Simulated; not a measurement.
# CaSi2Ni2: magnetic order and moments

This session on CaSi2Ni2 sets out to make a base run at the listed cell, then find which magnetic order is lowest.

A COD entry behind a cell of this session may itself be a prediction, so a difference from it is no test against experiment.

Computed with an electronic-structure code (DFT PBE, scalar-relativistic, plane waves, PAW for the base; runs at other levels say so in their headings and inputs, unless a step's input says otherwise).

**1. Starting point**

It takes space group I4/mmm (No. 139, tetragonal). The conventional cell has a = 3.987 Å, b = 3.987 Å, c = 9.672 Å, α = 90.00°, β = 90.00°, γ = 90.00°. Ca (site symmetry 4/mmm) has 8 Si at 3.08 Å and 8 Ni at 3.13 Å as nearest neighbours. Si (site symmetry 4mm) has 4 Ni at 2.31 Å and 1 Si at 2.49 Å and 4 Ca at 3.08 Å as nearest neighbours. Ni (site symmetry -4m2) has 4 Si at 2.31 Å as nearest neighbours.

Coordinates:

```xyz
5
Lattice="-1.9935 1.9935 4.8360 1.9935 -1.9935 4.8360 1.9935 1.9935 -4.8360" Properties=species:S:1:pos:R:3 pbc="T T T"
Ca    0.0000    0.0000    0.0000
Si    0.0000    0.0000    3.5893
Si    0.0000    0.0000    6.0827
Ni    1.9935    0.0000    2.4180
Ni    0.0000    1.9935    2.4180
```

Source of the structure: the Crystallography Open Database. It is taken as it stands there.

**2. Quick check of gap, pressure and forces**

input.yaml reads:

```yaml
crystal:
  lattice:
    - [-1.9935, 1.9935, 4.836]
    - [1.9935, -1.9935, 4.836]
    - [1.9935, 1.9935, -4.836]
  atoms:
    - { symbol: Ca, position: [0.0, 0.0, 0.0] }
    - { symbol: Si, position: [0.3711, 0.3711, 0.0] }
    - { symbol: Si, position: [0.6289, 0.6289, 0.0] }
    - { symbol: Ni, position: [0.25, 0.75, 0.5], spin: 2.0 }
    - { symbol: Ni, position: [0.75, 0.25, 0.5], spin: 2.0 }
basis:
  ecutwfc: 420
kpoints:
  mp_grid: { grid: [6, 6, 6] }
hamiltonian:
  xc: pbe
scf:
  occupations: { method: gaussian, width: 0.1 }
output:
  forces: true
  stress: true
  eigenvalues: true
  populations: true
magnetization:
  spin_polarized: true
```

Launch:

```console
$ dft run input.yaml --threads 1 --pin off --max-ram 2560MiB --backend cpu --events-out ev --progress --plain --runs-dir out
```

The log of the run (excerpt; [...] marks lines left out):

```text
Warning: RAYON_NUM_THREADS=1 ignored (pool sized by the plan → 1); use --threads N
[...]
Pseudopotentials: kind: paw
Pseudopotential: Ca, paw, valence charge 10, recommended cutoff 420 eV (normal), Ca.paw
Pseudopotential: Si, paw, valence charge 4, recommended cutoff 420 eV (normal), Si.paw
Pseudopotential: Ni, paw, valence charge 18, recommended cutoff 420 eV (normal), Ni.paw
Functional definition: PBE
[...]
Crystal: 5 atoms, lattice volume = 76.874 Å³
Basis set: ecut = 420 eV, 1493 PW (Γ), exchange–correlation on 80×80×80 points (8 copies of the dense FFT grid, shifted against one another)
Bands: 35, of which v1, the nominal top of the filled ones, is band 27 counted from 1 (26 counted from 0)
Symmetry: 16 space group operations
Space group: I4/mmm (ITA 139), of the structure as read, at distance tolerance 4.3e-5 Å
Magnetic group: BNS 139.531 (UNI 1191), of the structure as read, at distance tolerance 4.3e-5 Å
k-points: 30 of 216
[...]
Starting moments: Σ|m| = 4 μB on 2 of 5 sites
[...]
SCF iter   1: F=—  HF=-14773.599102 eV  |F-HF|=—  |Δ(HF+E_count)|=         —  Δρ=1.67e-1 (↑1.67e-1 ↓3.15e-2)  dr2=1.65e1  dr2_m=5.53e0  M=1.337 μB ∫|m|=1.715 μB  β_m=0.30  ethr=3.10e-3  ⟨swp⟩=8.0  Hψ=10093  notcnv=0
[...]
spin=Collinear: Kerker preconditioning applied to the charge; magnetization (m = ρ↑ − ρ↓) channel mixes plain (no charge-response kernel on spin).
[...]
SCF iter  14: F=-14771.166913 eV  HF=-14771.166913 eV  |F-HF|=1.66e-10  |Δ(HF+E_count)|=  2.29e-10  Δρ=3.03e-7 (↑3.03e-7 ↓2.69e-7)  dr2=1.86e-10  dr2_m=3.64e-13  M=0.000 μB ∫|m|=0.000 μB  ethr=1.52e-12  ⟨swp⟩=6.8  Hψ=8547  notcnv=0
[...]
WARN: the starting moments were not kept: the SCF closed with an absolute magnetisation of 1.1e-6 μB, where they sum to 4 μB in size (2 sites). That is at most 0.1 of that sum. Measured as dr2_m measures the in/out step, that magnetisation stands 4.2e-13 eV from none, at or under the [...]
SCF converged after 14 iterations
Magnetization: 0.0000 μB (27.0000 up, 27.0000 down)
Absolute magnetization: 0.0000 μB (∫|ρ↑−ρ↓|, with the PAW one-centre terms)
Spin contamination: 0.0000 ħ² per cell (⟨S²⟩ above its minimum at these occupations)
Per-site moments (μB) at R_I (Å): [(-4.392220321481152e-8, 1.2715707933916829), (-5.4269578826459946e-8, 0.9537529182810878), (-5.426957882755095e-8, 0.9537529182810878), (2.657287218144817e-7, 0.9537529182810878), (2.657287218652589e-7, 0.9537529182810878)]
Free energy (F): -14771.166913 eV
[...]
E sigma→0 (E₀):  -14771.161304 eV
Entropy (-TS):   -0.011218 eV (-2.244 meV/atom)
Fermi energy:    11.597150 eV
[...]
--- Forces (eV/Å), atoms counted from 1 ---
  atom   1  Ca    -0.00000000     0.00000000     0.00000000
  atom   2  Si     0.00000000     0.00000000    -0.17770306
  atom   3  Si     0.00000000     0.00000000     0.17770306
  atom   4  Ni     0.00000000     0.00000000     0.00000000
  atom   5  Ni     0.00000000     0.00000000     0.00000000
[...]
--- Stress (GPa, compression-positive) ---
        0.365696       0.000000       0.000000
        0.000000       0.365696      -0.000000
        0.000000      -0.000000       0.071704
  P = ⅓ Tr σ = 0.2677 GPa (2.677 kbar)
--- Band table (eV; the first three rows and the last of 60) ---
[...]
--- Löwdin populations: 5 sites ---
  site symbol       q [e]    m [muB]
     0     Ca      8.3998    -0.0000
     1     Si      4.7798    -0.0000
     2     Si      4.7798    -0.0000
     3     Ni     17.5870     0.0000
     4     Ni     17.5870     0.0000
  spilling = 0.016048 (of n_electrons = 54.000000)
```

It took 16 s on 1 thread of Arm Neoverse V2, shared host; peak memory 0.45 GiB.

By site:

```
atom  Löwdin electrons
 Ca1              8.40
 Si2              4.78
 Si3              4.78
 Ni4             17.59
 Ni5             17.59
```

The Löwdin counts miss 0.87 of the 54 electrons, which the atomic orbitals do not span, so they are no charges.

The probe gives pressure 0.3 GPa, largest force 0.18 eV/Å, gap on this mesh none (metal). By this gap the next run takes a mesh of 12×12×12.

**3. The base run, for reference**

input.yaml reads:

```yaml
crystal:
  lattice:
    - [-1.9935, 1.9935, 4.836]
    - [1.9935, -1.9935, 4.836]
    - [1.9935, 1.9935, -4.836]
  atoms:
    - { symbol: Ca, position: [0.0, 0.0, 0.0] }
    - { symbol: Si, position: [0.3711, 0.3711, 0.0] }
    - { symbol: Si, position: [0.6289, 0.6289, 0.0] }
    - { symbol: Ni, position: [0.25, 0.75, 0.5] }
    - { symbol: Ni, position: [0.75, 0.25, 0.5] }
basis:
  ecutwfc: 420
kpoints:
  mp_grid: { grid: [12, 12, 12] }
hamiltonian:
  xc: pbe
scf:
  occupations: { method: gaussian, width: 0.1 }
output:
  forces: true
  stress: true
  eigenvalues: true
  populations: true
  write_density: true
  write_potential: true
  elf: true
  volumetric_format: npy
```

Launch:

```console
$ dft run input.yaml --threads 1 --pin off --max-ram 2560MiB --backend cpu --events-out ev --progress --plain --runs-dir out
```

The log of the run (excerpt; [...] marks lines left out):

```text
Warning: RAYON_NUM_THREADS=1 ignored (pool sized by the plan → 1); use --threads N
[...]
[... 5 set-up lines as earlier in the session ...]
[...]
Crystal: 5 atoms, lattice volume = 76.874 Å³
Basis set: ecut = 420 eV, 1493 PW (Γ), exchange–correlation on 80×80×80 points (8 copies of the dense FFT grid, shifted against one another)
Bands: 33, of which v1, the nominal top of the filled ones, is band 27 counted from 1 (26 counted from 0)
[... 2 set-up lines as earlier in the session ...]
k-points: 163 of 1728
[...]
SCF converged after 7 iterations
Free energy (F): -14771.158229 eV
[...]
E sigma→0 (E₀):  -14771.151938 eV
Entropy (-TS):   -0.012583 eV (-2.517 meV/atom)
Fermi energy:    11.609423 eV
[...]
--- Forces (eV/Å), atoms counted from 1 ---
  atom   1  Ca    -0.00000000     0.00000000    -0.00000000
  atom   2  Si     0.00000000     0.00000000    -0.10617529
  atom   3  Si     0.00000000     0.00000000     0.10617529
  atom   4  Ni     0.00000000     0.00000000     0.00000000
  atom   5  Ni     0.00000000     0.00000000     0.00000000
[...]
--- Stress (GPa, compression-positive) ---
        0.213797       0.000000      -0.000000
        0.000000       0.213797      -0.000000
       -0.000000      -0.000000       0.411416
  P = ⅓ Tr σ = 0.2797 GPa (2.797 kbar)
--- Band table (eV; the first three rows and the last of 163) ---
[...]
--- Löwdin populations: 5 sites ---
  site symbol       q [e]
     0     Ca      8.4020
     1     Si      4.7768
     2     Si      4.7768
     3     Ni     17.5876
     4     Ni     17.5876
  spilling = 0.016098 (of n_electrons = 54.000000)
```

Wall time 29 s (1 thread of Arm Neoverse V2, shared host); peak memory 0.56 GiB.

Site by site:

```
atom  Löwdin electrons
 Ca1              8.40
 Si2              4.78
 Si3              4.78
 Ni4             17.59
 Ni5             17.59
```

The Löwdin counts miss 0.87 of the 54 electrons, which the atomic orbitals do not span, so they are no charges.

The maps below are laid out on this run's own conventional cell (a, b, c = 3.987, 3.987, 9.672 Å).

Density in a lattice plane of the grid's cell (edges 3.99 and 9.67 Å, at 0.000 of the third edge), which holds Ca and Si and Ni.

Values in e/Å³, 12 rows by 6 columns:
```
 1.05  0.30  0.10  0.12  0.10  0.30
 0.08  0.11  0.32  1.00  0.32  0.11
 0.23  0.27  3.05 60.62  3.05  0.27
 0.16  0.45  0.47  1.00  0.46  0.45
 0.25  0.36  0.18  0.12  0.18  0.36
 0.43  0.27  0.10  0.06  0.10  0.27
 0.25  0.36  0.18  0.12  0.18  0.36
 0.16  0.45  0.46  1.00  0.47  0.45
 0.23  0.27  3.05 60.62  3.05  0.27
 0.08  0.11  0.32  1.00  0.32  0.11
 1.05  0.30  0.10  0.12  0.10  0.30
 6.93  2.21  0.09  0.06  0.09  2.21
```
Columns run along the first of these edges and rows up along the second, over one cell in 6 and 12 even steps from the bottom left corner. Atoms in the plane (fractional): Ca at (0.00, 0.00), Si at (0.00, 0.37), Si at (0.00, 0.63), Ni at (0.50, 0.25), Ni at (0.50, 0.75).

ELF in the same plane.

Ten even steps from '0' (0.05) to '9' (0.85):
```
9950121059
4201333102
0012111210
2221343122
5532585235
4662343266
4386212683
3377434773
8875323578
9973101379
8875323578
3377434773
4386212683
4662343266
5532585235
2221343122
0012111210
4201333102
9950121059
8980000089
```
Columns run along the first of these edges and rows up along the second, over one cell in 10 and 20 even steps from the bottom left corner. Atoms in the plane (fractional): Ca at (0.00, 0.00), Si at (0.00, 0.37), Si at (0.00, 0.63), Ni at (0.50, 0.25), Ni at (0.50, 0.75).

Both are smooth fields of the valence electrons: close to the nuclei they are not physical.

Maxima of ELF outside the ion cores: 0.84 on the Si–Si line, 1.0 Å from Si; 0.74 beside Si, off the lines to its neighbours, 1.0 Å from Si.

Read-out: -2954.2304 eV/atom at zero smearing, pressure 0.28 GPa, largest force 0.106 eV/Å and no gap on the mesh.

**4. Start: large parallel starting moments**

input.yaml reads:

```yaml
crystal:
  lattice:
    - [-1.9935, 1.9935, 4.836]
    - [1.9935, -1.9935, 4.836]
    - [1.9935, 1.9935, -4.836]
  atoms:
    - { symbol: Ca, position: [0.0, 0.0, 0.0] }
    - { symbol: Si, position: [0.3711, 0.3711, 0.0] }
    - { symbol: Si, position: [0.6289, 0.6289, 0.0] }
    - { symbol: Ni, position: [0.25, 0.75, 0.5], spin: 3.5 }
    - { symbol: Ni, position: [0.75, 0.25, 0.5], spin: 3.5 }
basis:
  ecutwfc: 420
kpoints:
  mp_grid: { grid: [12, 12, 12] }
hamiltonian:
  xc: pbe
scf:
  occupations: { method: gaussian, width: 0.1 }
  lower_state_search: "off"
output:
  forces: true
  stress: true
  eigenvalues: true
  populations: true
magnetization:
  spin_polarized: true
```

Launch:

```console
$ dft run input.yaml --threads 1 --pin off --max-ram 2560MiB --backend cpu --events-out ev --progress --plain --runs-dir out
```

The log of the run (excerpt; [...] marks lines left out):

```text
Warning: RAYON_NUM_THREADS=1 ignored (pool sized by the plan → 1); use --threads N
[...]
[... 5 set-up lines as earlier in the session ...]
[...]
Crystal: 5 atoms, lattice volume = 76.874 Å³
Basis set: ecut = 420 eV, 1493 PW (Γ), exchange–correlation on 80×80×80 points (8 copies of the dense FFT grid, shifted against one another)
Bands: 37, of which v1, the nominal top of the filled ones, is band 27 counted from 1 (26 counted from 0)
[... 2 set-up lines as earlier in the session ...]
Magnetic group: BNS 139.531 (UNI 1191), of the structure as read, at distance tolerance 4.3e-5 Å
k-points: 163 of 1728
[...]
Starting moments: Σ|m| = 7 μB on 2 of 5 sites
[...]
WARN: the starting moments were not kept: the SCF closed with an absolute magnetisation of 7.2e-6 μB, where they sum to 7 μB in size (2 sites). That is at most 0.1 of that sum. Measured as dr2_m measures the in/out step, that magnetisation stands 7.2e-12 eV from none, at or under the [...]
Free energy (F): -14771.158229 eV
[...]
E sigma→0 (E₀):  -14771.151938 eV
Entropy (-TS):   -0.012583 eV (-2.517 meV/atom)
Fermi energy:    11.609475 eV
[...]
--- Forces (eV/Å), atoms counted from 1 ---
  atom   1  Ca    -0.00000000     0.00000000     0.00000000
  atom   2  Si     0.00000000    -0.00000000    -0.10611655
  atom   3  Si     0.00000000    -0.00000000     0.10611655
  atom   4  Ni     0.00000000    -0.00000000     0.00000000
  atom   5  Ni     0.00000000    -0.00000000     0.00000000
[...]
--- Stress (GPa, compression-positive) ---
        0.213134       0.000000      -0.000000
        0.000000       0.213134       0.000000
        0.000000       0.000000       0.411139
  P = ⅓ Tr σ = 0.2791 GPa (2.791 kbar)
--- Band table (eV; the first three rows and the last of 326) ---
[...]
--- Löwdin populations: 5 sites ---
  site symbol       q [e]    m [muB]
     0     Ca      8.4020     0.0000
     1     Si      4.7768    -0.0000
     2     Si      4.7768    -0.0000
     3     Ni     17.5876    -0.0000
     4     Ni     17.5876    -0.0000
  spilling = 0.016099 (of n_electrons = 54.000000)
```

Run time: 1.7 min. Hardware: 1 thread of Arm Neoverse V2, shared host; peak memory 0.85 GiB.

Result: -2954.2304 eV/atom at zero smearing, pressure 0.28 GPa, largest force 0.106 eV/Å and no gap on the mesh. The moments have vanished. The log warns that the starting moments were lost.

(Continued in part 2 of 2.)
